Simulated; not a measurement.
# InP: a line through an energy map

How does the energy of InP (P6_3mc, No. 186; 4 atoms in the cell) vary with lattice constant c, at lattice constant a (and b) = 4.313 Å?

Program: an electronic-structure code. Level of theory: DFT PBE, scalar-relativistic, plane waves, PAW. These are calculated values, not measurements.

1 further run of the same task is left out (set aside as unsound or not needed).

### Step 1. The structure to begin with

The structure is hexagonal, space group P6_3mc (No. 186). The conventional cell has a = 4.208 Å, b = 4.208 Å, c = 6.902 Å, α = 90.00°, β = 90.00°, γ = 120.00°. Around In (site symmetry 3m) lie 4 P at 2.58 to 2.59 Å. P (site symmetry 3m) is surrounded by 4 In at 2.58 to 2.59 Å.

Structure file:

```xyz
4
Lattice="4.2077 0.0000 0.0000 -2.1038 3.6440 0.0000 0.0000 0.0000 6.9024" Properties=species:S:1:pos:R:3 pbc="T T T"
In    2.1038    1.2147    3.4519
In    0.0000    2.4293    0.0007
P     2.1038    1.2147    6.0389
P     0.0000    2.4293    2.5877
```

It goes back to an entry of the Materials Project, which need not be the stable form.

It is the result of an earlier relaxation at this level (volume 26.46 Å³/atom; gap on the mesh: 0.50 eV).

### Step 2. The scan

The energy is mapped over the lattice constants a and c of the conventional cell.

The axes are (1) lattice constant a (and b): 5 values from 3.997 to 4.418 Å; (2) lattice constant c: 5 values from 6.557 to 7.247 Å.

Nothing else is relaxed (fractional coordinates fixed). Energies count from the relaxed crystal. Points are written as (first, second).

### Step 3. Grid point (4.313 Å, 6.557 Å)

Input file input.yaml:

```yaml
crystal:
  lattice:
    - [4.3129, 0.0, 0.0]
    - [-2.15645, 3.735080964, 0.0]
    - [0.0, 0.0, 6.5573]
  atoms:
    - { symbol: In, position: [0.6666666667, 0.3333333333, 0.5000998319] }
    - { symbol: In, position: [0.3333333333, 0.6666666667, 9.98319e-05] }
    - { symbol: P, position: [0.6666666667, 0.3333333333, 0.8749011681] }
    - { symbol: P, position: [0.3333333333, 0.6666666667, 0.3749011681] }
basis:
  ecutwfc: 420
kpoints:
  mp_grid: { grid: [9, 9, 6] }
hamiltonian:
  xc: pbe
  pseudopotentials: { kind: paw, paw: { folder: soft_1 } }
scf:
  occupations: { method: gaussian, width: 0.05 }
output:
  forces: true
  stress: true
  eigenvalues: true
```

Run with:

```sh
> dft run input.yaml --threads 1 --pin off --max-ram 2048MiB --backend cpu --events-out ev --progress --plain --runs-dir out
```

The program printed:

```text
Warning: RAYON_NUM_THREADS=1 ignored (pool sized by the plan → 1); use --threads N
Engine: dft, aarch64-unknown-linux-gnu
Pseudopotentials: kind: paw
Pseudopotential: In, paw, valence charge 13, recommended cutoff 420 eV (normal), <dir>
Pseudopotential: P, paw, valence charge 5, recommended cutoff 420 eV (normal), <dir>
Functional definition: PBE
  parameter kappa = 0.804
  parameter beta = 0.06672455060314922
  exchange = pbe_x(kappa = kappa, mu = beta*pi^2/3)
  correlation = pbe_c(beta = beta)
Crystal: 4 atoms, lattice volume = 105.632 Å³
Basis set: ecut = 420 eV, 2019 PW (Γ), exchange–correlation on 60×60×90 points (8 copies of the dense FFT grid, shifted against one another)
Bands: 22, of which v1, the nominal top of the filled ones, is band 18 counted from 1 (17 counted from 0)
Symmetry: 12 space group operations
Space group: P63mc (ITA 186), of the structure as read, at distance tolerance 4.7e-5 Å
k-points: 48 of 486 (time reversal used)
Non-local potential: In, projectors of the file, l = 0: 2, l = 1: 2, l = 2: 2, l = 3: 1
Non-local potential: P, projectors of the file, l = 0: 2, l = 1: 2, l = 2: 1
PAW form: soft (Blöchl's): semilocal exchange-correlation on the pseudo side does not see the compensation charge
PAW one-centre angular grid: In, 590 points (default); XC on 64 Gauss nodes
PAW one-centre angular grid: P, 110 points (default); XC on 64 Gauss nodes
Initial density: superposition of atomic densities (chi_scale 0.1, normalization cell, long waves kept (reshape's long-wave potential 0.00 eV rms))
Initial wavefunctions: pseudopotential atomic-orbital guess
Functional: x = pbe(κ = 0.804, μ = 0.2195149727645171), c = pbe(β = 0.06672455060314922)
SCF iter   1: F=—  HF=-12708.408162 eV  |F-HF|=—  |Δ(HF+E_count)|=         —  Δρ=3.36e-2  dr2=1.78e0  ethr=3.10e-3  ⟨swp⟩=7.2  Hψ=5849  notcnv=0
preconditioner: auto → Resta (q_TF=auto, 2.280 Å⁻¹)  ε∞=3.8  [insulator: Δε(μ)=0.838 eV  Ē_g=12.889 eV  σ=0.050 eV  W_gap=1.00  n_scr=22 (ndim 8)  ℏωp=21.7 eV  f_vac=0.000  D(μ)=0.00/eV (n_scr^D=0)  ε∞_Penn≈3.8]
SCF iter   2: F=—  HF=-12707.994395 eV  |F-HF|=—  |Δ(HF+E_count)|=   4.14e-1  Δρ=1.78e-2  dr2=3.55e-1  ethr=3.10e-3  ⟨swp⟩=2.4  Hψ=1846  notcnv=0
SCF iter   3: F=—  HF=-12707.948021 eV  |F-HF|=—  |Δ(HF+E_count)|=   4.64e-2  Δρ=4.32e-3  dr2=2.45e-2  ethr=9.86e-4  ⟨swp⟩=2.2  Hψ=1496  notcnv=0
SCF iter   4: F=—  HF=-12707.953064 eV  |F-HF|=—  |Δ(HF+E_count)|=   5.04e-3  Δρ=9.57e-4  dr2=1.89e-3  ethr=6.81e-5  ⟨swp⟩=2.6  Hψ=1937  notcnv=0
SCF iter   5: F=—  HF=-12707.954722 eV  |F-HF|=—  |Δ(HF+E_count)|=   1.66e-3  Δρ=4.39e-4  dr2=2.45e-4  ethr=5.24e-6  ⟨swp⟩=2.0  Hψ=1872  notcnv=0
SCF iter   6: F=—  HF=-12707.955197 eV  |F-HF|=—  |Δ(HF+E_count)|=   4.74e-4  Δρ=6.03e-5  dr2=4.95e-6  ethr=6.80e-7  ⟨swp⟩=2.9  Hψ=2027  notcnv=0
SCF iter   7: F=—  HF=-12707.955215 eV  |F-HF|=—  |Δ(HF+E_count)|=   1.84e-5  Δρ=1.26e-5  dr2=2.43e-7  ethr=1.37e-8  ⟨swp⟩=2.6  Hψ=1572  notcnv=0
SCF iter   8: F=-12707.955216 eV  HF=-12707.955216 eV  |F-HF|=1.58e-8  |Δ(HF+E_count)|=   8.03e-7  Δρ=2.72e-6  dr2=1.05e-8  ethr=2.78e-10  ⟨swp⟩=8.6  Hψ=5645  notcnv=0
SCF 1 converged in 8 iterations: F = -12707.955216 eV  dr2 = 1.05e-8
SCF converged after 8 iterations
Free energy (F): -12707.955216 eV
Harris-Foulkes:  -12707.955216 eV  (|F-HF|=1.58e-8)
Internal energy: -12707.955216 eV  (E = F + TS)
E sigma→0 (E₀):  -12707.955216 eV
Fermi energy:    6.725535 eV
--- Per-component energies (eV) ---
  E_band       = -120.746854
  E_kinetic    = 572.906941
  E_local      = -2733.315283  (includes V_loc(G=0)·N_el)
  E_nonlocal   = 719.220587
  E_hartree    = 1095.624757
  E_xc         = -429.851798
  E_vxc        = -298.503413  (∫ρ·V_xc dr)
  E_paw        = -9536.767599  (= ΣΔE_a)
  E_vpaw       = -572.307143  (= ΣTr[D̂ρ^β])
  E_aug_tail   = 0.000298  (compensation charges beyond the density's cutoff)
  E_ewald      = -2395.773119
  E_smearing   = -0.000000  (= −TS)
  E_closure    = -0.000000  (closes the sum)
  Σ components = -12707.955216   (vs F -12707.955216, Δ=0.00e0)
--- Forces (eV/Å), atoms counted from 1 ---
  atom   1  In    -0.00000000     0.00000000    -0.79767685
  atom   2  In     0.00000000    -0.00000000    -0.79767685
  atom   3  P      0.00000000     0.00000000     0.79768358
  atom   4  P     -0.00000000    -0.00000000     0.79768358
  max |Σ_I F_I| component: 1.35e-5 eV/Å
--- Stress (GPa, compression-positive) ---
       -2.858262       0.000000       0.000000
        0.000000      -2.858262       0.000000
        0.000000       0.000000       8.015952
  P = ⅓ Tr σ = 0.7665 GPa (7.665 kbar)
--- Band table (eV; the first three rows and the last of 48) ---
  k-point 0: bands = ["-7.8428", "-7.7174", "-7.6555", "-7.6555", "-7.6278", "-7.6278", "-7.5673", "-7.5673", "-7.5302", "-7.5302", "-4.7812", "-2.8613", "0.8779", "5.2229", "5.2229", "6.4262", "6.4430", "6.4430", "7.0050", "7.0875", "10.1321", "10.1321"]
  k-point 1: bands = ["-7.8341", "-7.7255", "-7.6545", "-7.6545", "-7.6305", "-7.6305", "-7.5640", "-7.5640", "-7.5320", "-7.5320", "-4.6972", "-3.0836", "1.2327", "5.2900", "5.2900", "5.5393", "6.3409", "6.3409", "7.1870", "7.7422", "10.2034", "10.2034"]
  k-point 2: bands = ["-7.8107", "-7.7479", "-7.6511", "-7.6511", "-7.6371", "-7.6371", "-7.5557", "-7.5557", "-7.5373", "-7.5373", "-4.4497", "-3.5628", "2.0980", "4.3750", "5.4815", "5.4815", "6.0818", "6.0818", "7.4787", "8.1796", "10.4197", "10.4197"]
  k-point 47: bands = ["-7.8094", "-7.8094", "-7.6333", "-7.6333", "-7.6122", "-7.6122", "-7.5528", "-7.5528", "-7.5507", "-7.5507", "-2.8107", "-2.8107", "0.9611", "0.9611", "3.5005", "3.5005", "5.3084", "5.3084", "9.2866", "9.2866", "11.4338", "11.4338"]
```

It took 22 s on 1 thread of Arm Neoverse N1, shared host; peak memory 0.35 GiB.

On the map this point reads 44 meV/atom.

### Step 4. The run at (4.313 Å, 6.730 Å)

input.yaml, as its differences from that of step 3:

```diff
@@ -4,3 +4,3 @@
     - [-2.15645, 3.735080964, 0.0]
-    - [0.0, 0.0, 6.5573]
+    - [0.0, 0.0, 6.7299]
   atoms:
```

Run with:

```sh
> dft run input.yaml --threads 1 --pin off --max-ram 2048MiB --backend cpu --events-out ev --progress --plain --runs-dir out
```

The program printed:

```text
Warning: RAYON_NUM_THREADS=1 ignored (pool sized by the plan → 1); use --threads N
[... 9 set-up lines as earlier in the session ...]
Crystal: 4 atoms, lattice volume = 108.412 Å³
Basis set: ecut = 420 eV, 2129 PW (Γ), exchange–correlation on 60×60×90 points (8 copies of the dense FFT grid, shifted against one another)
Bands: 22, of which v1, the nominal top of the filled ones, is band 18 counted from 1 (17 counted from 0)
[... 1 set-up line as earlier in the session ...]
Space group: P63mc (ITA 186), of the structure as read, at distance tolerance 4.8e-5 Å
k-points: 48 of 486 (time reversal used)
[... 8 set-up lines as earlier in the session ...]
SCF iter   1: F=—  HF=-12708.470745 eV  |F-HF|=—  |Δ(HF+E_count)|=         —  Δρ=3.25e-2  dr2=1.70e0  ethr=3.10e-3  ⟨swp⟩=7.1  Hψ=5701  notcnv=0
preconditioner: auto → Resta (q_TF=auto, 2.270 Å⁻¹)  ε∞=3.8  [insulator: Δε(μ)=0.683 eV  Ē_g=12.805 eV  σ=0.050 eV  W_gap=1.00  n_scr=22 (ndim 8)  ℏωp=21.4 eV  f_vac=0.000  D(μ)=0.00/eV (n_scr^D=0)  ε∞_Penn≈3.8]
SCF iter   2: F=—  HF=-12708.083672 eV  |F-HF|=—  |Δ(HF+E_count)|=   3.87e-1  Δρ=1.72e-2  dr2=3.39e-1  ethr=3.10e-3  ⟨swp⟩=2.3  Hψ=1803  notcnv=0
SCF iter   3: F=—  HF=-12708.042438 eV  |F-HF|=—  |Δ(HF+E_count)|=   4.12e-2  Δρ=4.18e-3  dr2=2.36e-2  ethr=9.41e-4  ⟨swp⟩=2.0  Hψ=1462  notcnv=0
SCF iter   4: F=—  HF=-12708.047871 eV  |F-HF|=—  |Δ(HF+E_count)|=   5.43e-3  Δρ=8.51e-4  dr2=1.48e-3  ethr=6.57e-5  ⟨swp⟩=2.1  Hψ=1580  notcnv=0
SCF iter   5: F=—  HF=-12708.049570 eV  |F-HF|=—  |Δ(HF+E_count)|=   1.70e-3  Δρ=4.10e-4  dr2=1.86e-4  ethr=4.12e-6  ⟨swp⟩=2.0  Hψ=1941  notcnv=0
SCF iter   6: F=—  HF=-12708.049881 eV  |F-HF|=—  |Δ(HF+E_count)|=   3.11e-4  Δρ=5.95e-5  dr2=4.63e-6  ethr=5.17e-7  ⟨swp⟩=2.0  Hψ=1920  notcnv=0
SCF iter   7: F=—  HF=-12708.049894 eV  |F-HF|=—  |Δ(HF+E_count)|=   1.23e-5  Δρ=1.22e-5  dr2=2.53e-7  ethr=1.29e-8  ⟨swp⟩=3.8  Hψ=2351  notcnv=0
SCF iter   8: F=-12708.049895 eV  HF=-12708.049895 eV  |F-HF|=2.04e-8  |Δ(HF+E_count)|=   7.92e-7  Δρ=2.83e-6  dr2=1.29e-8  ethr=2.78e-10  ⟨swp⟩=8.3  Hψ=5628  notcnv=0
SCF 1 converged in 8 iterations: F = -12708.049895 eV  dr2 = 1.29e-8
SCF converged after 8 iterations
Free energy (F): -12708.049895 eV
Harris-Foulkes:  -12708.049895 eV  (|F-HF|=2.04e-8)
Internal energy: -12708.049895 eV  (E = F + TS)
E sigma→0 (E₀):  -12708.049895 eV
Fermi energy:    6.349599 eV
--- Per-component energies (eV) ---
  E_band       = -129.797885
  E_kinetic    = 570.992082
  E_local      = -2759.856023  (includes V_loc(G=0)·N_el)
  E_nonlocal   = 719.020060
  E_hartree    = 1104.805734
  E_xc         = -429.061861
  E_vxc        = -297.451920  (∫ρ·V_xc dr)
  E_paw        = -9536.633033  (= ΣΔE_a)
  E_vpaw       = -572.115514  (= ΣTr[D̂ρ^β])
  E_aug_tail   = 0.000293  (compensation charges beyond the density's cutoff)
  E_ewald      = -2377.317147
  E_smearing   = -0.000000  (= −TS)
  E_closure    = -0.000000  (closes the sum)
  Σ components = -12708.049895   (vs F -12708.049895, Δ=0.00e0)
--- Forces (eV/Å), atoms counted from 1 ---
  atom   1  In    -0.00000000    -0.00000000    -0.42608037
  atom   2  In    -0.00000000     0.00000000    -0.42608037
  atom   3  P      0.00000000    -0.00000000     0.42608356
  atom   4  P      0.00000000     0.00000000     0.42608356
  max |Σ_I F_I| component: 6.40e-6 eV/Å
--- Stress (GPa, compression-positive) ---
       -3.190501       0.000000       0.000000
        0.000000      -3.190501       0.000000
        0.000000       0.000000       3.095542
  P = ⅓ Tr σ = -1.0952 GPa (-10.952 kbar)
--- Band table (eV; the first three rows and the last of 48) ---
  k-point 0: bands = ["-8.0632", "-7.9574", "-7.9229", "-7.9229", "-7.9012", "-7.9012", "-7.8356", "-7.8356", "-7.8036", "-7.8036", "-4.9217", "-3.2077", "0.7145", "5.0556", "5.0556", "6.1150", "6.1440", "6.1440", "6.5510", "6.9147", "9.9219", "9.9219"]
  k-point 1: bands = ["-8.0560", "-7.9644", "-7.9220", "-7.9220", "-7.9032", "-7.9032", "-7.8329", "-7.8329", "-7.8052", "-7.8052", "-4.8442", "-3.3962", "1.0331", "5.1161", "5.1161", "5.1841", "6.0540", "6.0540", "7.0024", "7.3315", "9.9928", "9.9928"]
  k-point 2: bands = ["-8.0364", "-7.9834", "-7.9191", "-7.9191", "-7.9082", "-7.9082", "-7.8260", "-7.8260", "-7.8101", "-7.8101", "-4.6167", "-3.8153", "1.8330", "4.0274", "5.2882", "5.2882", "5.8246", "5.8246", "7.2559", "7.8019", "10.2026", "10.2026"]
  k-point 47: bands = ["-8.0486", "-8.0486", "-7.8950", "-7.8950", "-7.8820", "-7.8820", "-7.8227", "-7.8227", "-7.8219", "-7.8219", "-3.0223", "-3.0223", "0.7665", "0.7665", "3.2816", "3.2816", "4.9685", "4.9685", "8.8088", "8.8088", "11.0252", "11.0252"]
```

Wall time 22 s (1 thread of Arm Neoverse N1, shared host); peak memory 0.35 GiB.

On the map this point reads 20 meV/atom.

### Step 5. Grid point (4.313 Å, 6.902 Å)

input.yaml, as its differences from that of step 4:

```diff
@@ -4,3 +4,3 @@
     - [-2.15645, 3.735080964, 0.0]
-    - [0.0, 0.0, 6.7299]
+    - [0.0, 0.0, 6.9024212225]
   atoms:
```

Run with:

```sh
> dft run input.yaml --threads 1 --pin off --max-ram 2048MiB --backend cpu --events-out ev --progress --plain --runs-dir out
```

The program printed:

```text
Warning: RAYON_NUM_THREADS=1 ignored (pool sized by the plan → 1); use --threads N
[... 9 set-up lines as earlier in the session ...]
Crystal: 4 atoms, lattice volume = 111.191 Å³
Basis set: ecut = 420 eV, 2177 PW (Γ), exchange–correlation on 60×60×96 points (8 copies of the dense FFT grid, shifted against one another)
Bands: 22, of which v1, the nominal top of the filled ones, is band 18 counted from 1 (17 counted from 0)
[... 2 set-up lines as earlier in the session ...]
k-points: 48 of 486 (time reversal used)
[... 8 set-up lines as earlier in the session ...]
SCF iter   1: F=—  HF=-12708.463716 eV  |F-HF|=—  |Δ(HF+E_count)|=         —  Δρ=3.15e-2  dr2=1.64e0  ethr=3.10e-3  ⟨swp⟩=6.8  Hψ=5589  notcnv=0
preconditioner: auto → Resta (q_TF=auto, 2.261 Å⁻¹)  ε∞=3.8  [insulator: Δε(μ)=0.527 eV  Ē_g=12.720 eV  σ=0.050 eV  W_gap=1.00  n_scr=22 (ndim 8)  ℏωp=21.1 eV  f_vac=0.000  D(μ)=0.00/eV (n_scr^D=0)  ε∞_Penn≈3.8]
SCF iter   2: F=—  HF=-12708.098121 eV  |F-HF|=—  |Δ(HF+E_count)|=   3.66e-1  Δρ=1.67e-2  dr2=3.25e-1  ethr=3.10e-3  ⟨swp⟩=2.2  Hψ=1772  notcnv=0
SCF iter   3: F=—  HF=-12708.061447 eV  |F-HF|=—  |Δ(HF+E_count)|=   3.67e-2  Δρ=4.11e-3  dr2=2.34e-2  ethr=9.03e-4  ⟨swp⟩=2.0  Hψ=1440  notcnv=0
SCF iter   4: F=—  HF=-12708.066955 eV  |F-HF|=—  |Δ(HF+E_count)|=   5.51e-3  Δρ=8.10e-4  dr2=1.37e-3  ethr=6.50e-5  ⟨swp⟩=2.0  Hψ=1542  notcnv=0
SCF iter   5: F=—  HF=-12708.068653 eV  |F-HF|=—  |Δ(HF+E_count)|=   1.70e-3  Δρ=3.85e-4  dr2=1.66e-4  ethr=3.79e-6  ⟨swp⟩=2.0  Hψ=1943  notcnv=0
SCF iter   6: F=—  HF=-12708.068924 eV  |F-HF|=—  |Δ(HF+E_count)|=   2.71e-4  Δρ=6.02e-5  dr2=4.50e-6  ethr=4.60e-7  ⟨swp⟩=2.0  Hψ=1921  notcnv=0
SCF iter   7: F=—  HF=-12708.068955 eV  |F-HF|=—  |Δ(HF+E_count)|=   3.10e-5  Δρ=1.21e-5  dr2=2.51e-7  ethr=1.25e-8  ⟨swp⟩=3.7  Hψ=2321  notcnv=0
SCF iter   8: F=-12708.068956 eV  HF=-12708.068956 eV  |F-HF|=2.51e-8  |Δ(HF+E_count)|=   8.02e-7  Δρ=2.82e-6  dr2=1.35e-8  ethr=2.78e-10  ⟨swp⟩=8.2  Hψ=5638  notcnv=0
SCF 1 converged in 8 iterations: F = -12708.068956 eV  dr2 = 1.35e-8
SCF converged after 8 iterations
Free energy (F): -12708.068956 eV
Harris-Foulkes:  -12708.068956 eV  (|F-HF|=2.51e-8)
Internal energy: -12708.068955 eV  (E = F + TS)
E sigma→0 (E₀):  -12708.068956 eV
Entropy (-TS):   -0.000000 eV (-0.000 meV/atom)
Fermi energy:    5.988035 eV
--- Per-component energies (eV) ---
  E_band       = -138.514367
  E_kinetic    = 569.276941
  E_local      = -2786.996325  (includes V_loc(G=0)·N_el)
  E_nonlocal   = 718.872189
  E_hartree    = 1114.358911
  E_xc         = -428.356068
  E_vxc        = -296.504961  (∫ρ·V_xc dr)
  E_paw        = -9536.475581  (= ΣΔE_a)
  E_vpaw       = -571.881745  (= ΣTr[D̂ρ^β])
  E_aug_tail   = 0.000286  (compensation charges beyond the density's cutoff)
  E_ewald      = -2358.749308
  E_smearing   = -0.000000  (= −TS)
  E_closure    = -0.000000  (closes the sum)
  Σ components = -12708.068956   (vs F -12708.068956, Δ=0.00e0)
--- Forces (eV/Å), atoms counted from 1 ---
  atom   1  In    -0.00000000     0.00000000    -0.17292376
  atom   2  In    -0.00000000    -0.00000000    -0.17292376
  atom   3  P      0.00000000     0.00000000     0.17291957
  atom   4  P      0.00000000    -0.00000000     0.17291957
  max |Σ_I F_I| component: 8.39e-6 eV/Å
--- Stress (GPa, compression-positive) ---
       -3.467509      -0.000000       0.000000
        0.000000      -3.467509       0.000000
        0.000000       0.000000      -0.734251
  P = ⅓ Tr σ = -2.5564 GPa (-25.564 kbar)
--- Band table (eV; the first three rows and the last of 48) ---
  k-point 0: bands = ["-8.2863", "-8.1983", "-8.1824", "-8.1824", "-8.1649", "-8.1649", "-8.0963", "-8.0963", "-8.0695", "-8.0695", "-5.0569", "-3.5307", "0.5647", "4.8927", "4.8927", "5.8124", "5.8621", "5.8621", "6.1073", "6.7454", "9.7241", "9.7241"]
  k-point 1: bands = ["-8.2803", "-8.2041", "-8.1816", "-8.1816", "-8.1664", "-8.1664", "-8.0942", "-8.0942", "-8.0710", "-8.0710", "-4.9857", "-3.6909", "0.8519", "4.8363", "4.9471", "4.9471", "5.7830", "5.7830", "6.8223", "6.9377", "9.7933", "9.7933"]
  k-point 2: bands = ["-8.2641", "-8.2201", "-8.1791", "-8.1791", "-8.1703", "-8.1703", "-8.0886", "-8.0886", "-8.0753", "-8.0753", "-4.7777", "-4.0565", "1.5909", "3.6953", "5.1017", "5.1017", "5.5802", "5.5802", "7.0410", "7.4433", "9.9949", "9.9949"]
  k-point 47: bands = ["-8.2889", "-8.2889", "-8.1481", "-8.1481", "-8.1442", "-8.1442", "-8.0862", "-8.0862", "-8.0841", "-8.0841", "-3.2252", "-3.2252", "0.5794", "0.5794", "3.0732", "3.0732", "4.6583", "4.6583", "8.3616", "8.3616", "10.6387", "10.6387"]
```

Run time: 21 s. Hardware: 1 thread of Arm Neoverse N1, shared host; peak memory 0.35 GiB.

That is 15 meV/atom from the zero.

[end of part 1 of 2]
